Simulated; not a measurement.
**WAuS4: from a guess to a relaxed structure**

The task: take a trial cell of WAuS4 to zero force and stress.

Program: an electronic-structure code. Level of theory: DFT PBE, scalar-relativistic, plane waves, PAW. These are calculated values, not measurements.

## 1. Starting point

It takes space group P6/mmm (No. 191, hexagonal). The conventional cell has a = 3.994 Å, b = 3.994 Å, c = 8.119 Å, α = 90.00°, β = 90.00°, γ = 120.00°. Around W (site symmetry 6/mmm) lie 12 S at 3.12 Å. S (site symmetry 3m) is surrounded by 3 S at 2.31 Å and 3 Au at 3.02 Å and 3 W at 3.12 Å. Au (site symmetry 6/mmm) has 12 S at 3.02 Å as nearest neighbours.

Structure file:

```cif
data_structure
_symmetry_space_group_name_H-M 'P 1'
_symmetry_Int_Tables_number 1
_cell_length_a 3.9940
_cell_length_b 3.9940
_cell_length_c 8.1191
_cell_angle_alpha 90.000
_cell_angle_beta 90.000
_cell_angle_gamma 120.000
_cell_volume 112.17
loop_
_atom_site_label
_atom_site_type_symbol
_atom_site_fract_x
_atom_site_fract_y
_atom_site_fract_z
_atom_site_occupancy
W1 W 0.00000 0.00000 0.50000 1
S1 S 0.33333 0.66667 0.75959 1
S2 S 0.33333 0.66667 0.24041 1
S3 S 0.66667 0.33333 0.75959 1
S4 S 0.66667 0.33333 0.24041 1
Au1 Au 0.00000 0.00000 0.00000 1
```

The cell is invented: species swapped into a database cell of TiCrB4 (P6/mmm, No. 191), with W on the Ti sites, Au on the Cr sites and S on the B sites. Lengths come from tabulated atomic sizes and are only a guess.

## 2. Probe: one point on a coarse mesh

Input file input.yaml:

```yaml
crystal:
  lattice:
    - [3.99403604, 0.0, 0.0]
    - [-1.99701802, 3.45893668, 0.0]
    - [0.0, 0.0, 8.11913264]
  atoms:
    - { symbol: W, position: [0.0, 0.0, 0.5] }
    - { symbol: S, position: [0.33333333, 0.66666667, 0.75959003] }
    - { symbol: S, position: [0.33333333, 0.66666667, 0.24040997] }
    - { symbol: S, position: [0.66666667, 0.33333333, 0.75959003] }
    - { symbol: S, position: [0.66666667, 0.33333333, 0.24040997] }
    - { symbol: Au, position: [0.0, 0.0, 0.0] }
basis:
  ecutwfc: 420
kpoints:
  mp_grid: { grid: [6, 6, 2] }
hamiltonian:
  xc: pbe
scf:
  occupations: { method: gaussian, width: 0.1 }
  lower_state_search: "off"
output:
  forces: true
  stress: true
  eigenvalues: true
```

Launch:

```console
$ dft run input.yaml --threads 1 --pin off --max-ram 2048MiB --backend cpu --events-out ev --progress --plain --runs-dir out
```

Output, cut to the lines that bear on the results:

```text
Warning: RAYON_NUM_THREADS=1 ignored (pool sized by the plan → 1); use --threads N
[...]
Pseudopotentials: kind: paw
Pseudopotential: W, paw, valence charge 14, recommended cutoff 420 eV (normal), W.paw
Pseudopotential: S, paw, valence charge 6, recommended cutoff 420 eV (normal), S.paw
Pseudopotential: Au, paw, valence charge 19, recommended cutoff 420 eV (normal), Au.paw
Functional definition: PBE
[...]
Crystal: 6 atoms, lattice volume = 112.167 Å³
Basis set: ecut = 420 eV, 2187 PW (Γ), exchange–correlation on 54×54×120 points (8 copies of the dense FFT grid, shifted against one another)
Bands: 35, of which v1, the nominal top of the filled ones, is band 29 counted from 1 (28 counted from 0)
Symmetry: 24 space group operations
[...]
SCF converged after 7 iterations
Free energy (F): -27132.642229 eV
[...]
E sigma→0 (E₀):  -27132.623814 eV
Entropy (-TS):   -0.036830 eV (-6.138 meV/atom)
Fermi energy:    11.395726 eV
[...]
--- Forces (eV/Å), atoms counted from 1 ---
  atom   1  W      0.00000000     0.00000000     0.00000000
  atom   2  S     -0.00000000     0.00000000    -1.43688845
  atom   3  S     -0.00000000     0.00000000     1.43688845
  atom   4  S     -0.00000000     0.00000000    -1.43688845
  atom   5  S     -0.00000000    -0.00000000     1.43688845
  atom   6  Au     0.00000000     0.00000000     0.00000000
[...]
--- Stress (GPa, compression-positive) ---
        2.933822      -0.000000       0.000000
        0.000000       2.933822       0.000000
        0.000000       0.000000     -14.609603
  P = ⅓ Tr σ = -2.9140 GPa (-29.140 kbar)
--- Band table (eV; the first three rows and the last of 14) ---
[...]
```

Run time: 1.1 s. Hardware: 1 thread of AMD EPYC 9R45 (Zen 5), shared host; peak memory 0.45 GiB.

Read-out: pressure -2.9 GPa, largest force 1.44 eV/Å, gap on this mesh none (metal). A guess like this is first relaxed loosely on the coarse mesh.

(Part 1 of 3 ends here.)
